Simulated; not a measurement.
# Te₂Mo with one H guest: a line through a two-coordinate scan, part 2 of 2

How does the energy of Te₂Mo with one H guest (10 atoms in the cell) vary with place of H10 along a2, at place of H10 along a1 = 0.750?

DFT PBEsol+D3(BJ), scalar-relativistic, plane waves, PAW.

### Step 6. Grid point (6/8, 4/8) of the map's two axes

File input.yaml:

```yaml
crystal:
  lattice:
    - [3.4334348991, 0.0, 0.0]
    - [-1.7167174496, 2.9734418449, 0.0]
    - [0.0, 0.0, 20.7704276327]
  atoms:
    - { symbol: Te, position: [0.0, 0.0, 0.9125759158] }
    - { symbol: Te, position: [0.3333333333, 0.6666666667, 0.591781375] }
    - { symbol: Te, position: [0.3333333333, 0.6666666667, 0.233305943] }
    - { symbol: Te, position: [0.3333333333, 0.6666666667, 0.766694057] }
    - { symbol: Te, position: [0.3333333333, 0.6666666667, 0.408218625] }
    - { symbol: Te, position: [0.0, 0.0, 0.0874240842] }
    - { symbol: Mo, position: [0.0, 0.0, 0.6791506171] }
    - { symbol: Mo, position: [0.0, 0.0, 0.3208493829] }
    - { symbol: Mo, position: [0.3333333333, 0.6666666667, 0.0] }
    - { symbol: H, position: [-0.3023098515, -0.5261549258, 0.7523436355] }
basis:
  ecutwfc: 420
kpoints:
  mp_grid: { grid: [9, 9, 2] }
hamiltonian:
  xc: pbesol
  pseudopotentials: { kind: paw, paw: { folder: soft_1 } }
  dispersion: d3bj
scf:
  occupations: { method: gaussian, width: 0.05 }
output:
  forces: true
  stress: true
  eigenvalues: true
  write_density: true
  write_potential: true
  elf: true
  volumetric_format: npy
```

On the command line:

```
dft run input.yaml --threads 4 --pin off --max-ram 8192MiB --backend cpu --events-out ev --progress --plain --runs-dir out
```

Standard output, shortened:

```text
Warning: <dir> the record states the generating functional pbe (its physics header spells it `PBE`), which answers neither for hamiltonian.xc's functional nor for the pbesol family's — results may be inconsistent (PPs are generated against a specific XC)
[...]
Warning: RAYON_NUM_THREADS=4 ignored (pool sized by the plan → 4); use --threads N
[...]
Pseudopotentials: kind: paw
Pseudopotential: Te, paw, valence charge 16, recommended cutoff 420 eV (normal), <dir>
Pseudopotential: Mo, paw, valence charge 14, recommended cutoff 420 eV (normal), <dir>
Pseudopotential: H, paw, valence charge 1, recommended cutoff 420 eV (normal), <dir>
Functional definition: PBEsol
[...]
Crystal: 10 atoms, lattice volume = 212.048 Å³
Basis set: ecut = 420 eV, 4101 PW (Γ), exchange–correlation on 48×48×288 points (8 copies of the dense FFT grid, shifted against one another)
Bands: 84, of which v1, the nominal top of the filled ones, is band 70 counted from 1 (69 counted from 0)
Symmetry: 1 space group operations
[...]
SCF iter  16: F=-56122.721392 eV  HF=-56122.721392 eV  |F-HF|=3.29e-8  |Δ(HF+E_count)|=   1.67e-8  Δρ=2.60e-6  dr2=3.82e-8  ethr=7.19e-11  ⟨swp⟩=16.3  Hψ=47308  notcnv=0
[...]
SCF converged after 16 iterations
Free energy (F): -56122.721392 eV
[...]
E sigma→0 (E₀):  -56122.718857 eV
Entropy (-TS):   -0.005069 eV (-0.507 meV/atom)
Fermi energy:    14.236160 eV
[...]
--- Forces (eV/Å), atoms counted from 1 ---
  atom   1  Te    -0.00470477    -0.01272569    -0.01913706
  atom   2  Te     0.02430080    -0.01728816    -0.16253439
  atom   3  Te    -0.00046982    -0.00025868    -0.00636145
  atom   4  Te    -0.71340164     0.34803750     2.17834498
  atom   5  Te    -0.00023011    -0.00221626     0.03110460
  atom   6  Te    -0.00013804     0.00236654     0.01506593
  atom   7  Mo    -0.15240867    -0.08918379    -1.50429787
  atom   8  Mo     0.00065959    -0.00040396     0.00484664
[...]
--- Stress (GPa, compression-positive) ---
        5.068614      -0.395989      -0.061375
       -0.395989       1.746232       0.183489
       -0.061375       0.183489       2.352289
  P = ⅓ Tr σ = 3.0557 GPa (30.557 kbar)
--- Band table (eV; the first three rows and the last of 82) ---
[...]
```

Wall time 69 s (4 threads of Arm Neoverse V2, shared host); peak memory 1.3 GiB.

### Step 7. The run at (6/8, 5/8) of the map's two axes

Edit input.yaml of step 6 so:

```diff
@@ -15,3 +15,3 @@
     - { symbol: Mo, position: [0.3333333333, 0.6666666667, 0.0] }
-    - { symbol: H, position: [-0.3023098515, -0.5261549258, 0.7523436355] }
+    - { symbol: H, position: [-0.3023098515, -0.6511549258, 0.7523436355] }
 basis:
```

On the command line:

```
dft run input.yaml --threads 4 --pin off --max-ram 8192MiB --backend cpu --events-out ev --progress --plain --runs-dir out
```

Standard output, shortened:

```text
Warning: <dir> the record states the generating functional pbe (its physics header spells it `PBE`), which answers neither for hamiltonian.xc's functional nor for the pbesol family's — results may be inconsistent (PPs are generated against a specific XC)
[...]
Warning: RAYON_NUM_THREADS=4 ignored (pool sized by the plan → 4); use --threads N
[...]
[... 5 set-up lines as earlier in the session ...]
[...]
Crystal: 10 atoms, lattice volume = 212.048 Å³
Basis set: ecut = 420 eV, 4101 PW (Γ), exchange–correlation on 48×48×288 points (8 copies of the dense FFT grid, shifted against one another)
Bands: 84, of which v1, the nominal top of the filled ones, is band 70 counted from 1 (69 counted from 0)
[... 1 set-up line as earlier in the session ...]
[...]
SCF iter  16: F=-56122.754618 eV  HF=-56122.754618 eV  |F-HF|=2.13e-8  |Δ(HF+E_count)|=   1.01e-8  Δρ=2.54e-6  dr2=2.77e-8  ethr=7.19e-11  ⟨swp⟩=16.0  Hψ=29629  notcnv=0
[...]
SCF converged after 16 iterations
Free energy (F): -56122.754618 eV
[...]
E sigma→0 (E₀):  -56122.751658 eV
Entropy (-TS):   -0.005920 eV (-0.592 meV/atom)
Fermi energy:    14.234096 eV
[...]
--- Forces (eV/Å), atoms counted from 1 ---
  atom   1  Te     0.00064523     0.00037253    -0.03936769
  atom   2  Te    -0.02232664    -0.01289029    -0.02615621
  atom   3  Te    -0.00010977    -0.00006338    -0.01314438
  atom   4  Te    -0.02383137    -0.01375905     1.99722957
  atom   5  Te    -0.00065773    -0.00037974     0.02362414
  atom   6  Te     0.00205729     0.00118778     0.00862236
  atom   7  Mo     0.03624290     0.02092485    -1.70704792
  atom   8  Mo     0.00017554     0.00010135     0.01952942
[...]
--- Stress (GPa, compression-positive) ---
        2.717394       0.177114       0.007367
        0.177114       2.512880       0.004253
        0.007367       0.004253       2.191992
  P = ⅓ Tr σ = 2.4741 GPa (24.741 kbar)
--- Band table (eV; the first three rows and the last of 50) ---
[...]
```

Run time: 42 s. Hardware: 4 threads of Arm Neoverse V2, shared host; peak memory 1 GiB.

### Step 8. Changed: hubbard.sites [{species: Mo, l: d, u_eff: 4.0}], hubbard.double_counting fll, ecutwfc left out

Edit input.yaml of step 7 so:

```diff
@@ -16,4 +16,2 @@
     - { symbol: H, position: [-0.3023098515, -0.6511549258, 0.7523436355] }
-basis:
-  ecutwfc: 420
 kpoints:
@@ -24,2 +22,3 @@
   dispersion: d3bj
+  hubbard: { sites: [{ species: Mo, l: d, u_eff: 4.0 }], double_counting: fll }
 scf:
@@ -28,7 +27,3 @@
   forces: true
+  eigenvalues: true
   stress: true
-  eigenvalues: true
-  write_density: true
-  write_potential: true
-  elf: true
-  volumetric_format: npy
```

On the command line:

```
dft run input.yaml --threads 4 --pin off --max-ram 8192MiB --backend cpu --events-out ev --progress --plain --runs-dir out
```

Standard output, shortened:

```text
Warning: <dir> the record states the generating functional pbe (its physics header spells it `PBE`), which answers neither for hamiltonian.xc's functional nor for the pbesol family's — results may be inconsistent (PPs are generated against a specific XC)
[...]
Warning: RAYON_NUM_THREADS=4 ignored (pool sized by the plan → 4); use --threads N
Te: projections on atomic orbitals take those of the free atom [Kr] 4d10 5s2 5p4, of charge +0.00 (hamiltonian.pseudopotentials.projection_atoms); the dataset's partial waves leave at most 7.8e-6 of an orbital's norm unspanned inside its sphere
Mo: projections on atomic orbitals take those of the free atom [Ar 3d10] 4s2 4p6 4d5 5s1, of charge +0.00 (hamiltonian.pseudopotentials.projection_atoms); the dataset's partial waves leave at most 6.0e-6 of an orbital's norm unspanned inside its sphere
[...]
SCF iter  25: F=-56108.000957 eV  HF=-56108.000957 eV  |F-HF|=5.41e-8  |Δ(HF+E_count)|=   1.28e-8  Δρ=5.97e-6  dr2=8.05e-8  ethr=7.19e-11  ⟨swp⟩=11.0  Hψ=20624  notcnv=0
[...]
SCF converged after 25 iterations
Free energy (F): -56108.000957 eV
[...]
E sigma→0 (E₀):  -56107.998418 eV
Entropy (-TS):   -0.005077 eV (-0.508 meV/atom)
Fermi energy:    14.103979 eV
[...]
--- Forces (eV/Å), atoms counted from 1 ---
  atom   1  Te     0.00030509     0.00017615     0.05136918
  atom   2  Te    -0.02014074    -0.01162826    -0.00377183
  atom   3  Te    -0.00020752    -0.00011981     0.07105733
  atom   4  Te    -0.04479165    -0.02586047     1.94656001
  atom   5  Te    -0.00066142    -0.00038187    -0.06152890
  atom   6  Te     0.00209817     0.00121138    -0.07258812
  atom   7  Mo     0.02546911     0.01470460    -1.62765359
  atom   8  Mo     0.00047190     0.00027245     0.01360292
[...]
--- Stress (GPa, compression-positive) ---
        2.147839       0.180024       0.016007
        0.180024       1.939966       0.009242
        0.016007       0.009242       1.462363
  P = ⅓ Tr σ = 1.8501 GPa (18.501 kbar)
--- Band table (eV; the first three rows and the last of 50) ---
[...]
Occupation matrices written to <dir>
```

It took 53 s on 4 threads of Arm Neoverse V2, shared host; peak memory 1.3 GiB.

```
    run     ending                                                   energy change  pressure (GPa)  gap (eV)  force (eV/Å)  cycles  time
 step 7  converged                                                               0             2.5      0.00          2.00      16  42 s
variant  converged  +1.48 eV/atom (Hubbard term changed: no physical gain or loss)             1.9      0.00          1.95      25  53 s
```

Changing the Hubbard U and double counting of the Hubbard term moves the energy by +1.48 eV/atom, and the pressure goes from 2.5 to 1.9 GPa and the largest force goes from 2.00 to 1.95 eV/Å. The U term adds an energy of its own, so the shift says nothing about which run is better.

### Step 9. The line in numbers

The summary covers parts 1 to 2.

| place of H10 along a2 | step | energy (eV) | slope (eV per unit fraction) | pressure (GPa) | largest force on an atom (eV/Å) |
| --- | --- | --- | --- | --- | --- |
| 0.000 | 3 | 4.14 | 28.4 | 9.5 | 23.8 |
| 0.125 | 4 | 6.34 | 0.0 | 11.7 | 33.6 |
| 0.250 | – | 4.14 | −28.4 | 9.5 | 23.8 |
| 0.375 | 5 | 1.07 | −16.6 | 5.5 | 8.4 |
| 0.500 | 6 | 0.033 | −2.1 | 3.1 | 2.3 |
| 0.625 | 7 | 0.00 | 0.0 | 2.5 | 2.0 |
| 0.750 | – | 0.033 | 2.1 | 3.1 | 2.3 |
| 0.875 | – | 1.07 | 16.6 | 5.5 | 8.4 |

Energies count from the lowest point of the line. Rows without a step come from runs not printed here or follow by symmetry. Slopes come from the forces (and the stress, where the cell changes), not from differences of energies.

```
                                                                                                                             run                                                                                              outcome
step 8, run with hubbard.sites [{species: Mo, l: d, u_eff: 4.0}], hubbard.double_counting fll, ecutwfc left out (against step 7)  +1.48 eV/atom; the pressure goes from 2.5 to 1.9 GPa; the largest force goes from 2.00 to 1.95 eV/Å
```

The lowest point computed on the line is at 0.625. The highest point computed, at 0.125, lies 6.34 eV above the lowest. This is one cut through a surface in two coordinates; the map's lowest point lies off it. The host is rigid and the atom is kept to this plane, so wells and barriers of the map are not those of diffusion. Spin-orbit coupling is left out for Te. Where forces pass 15 eV/Å atoms stand far too close, the PAW spheres overlap strongly and those numbers are rough.
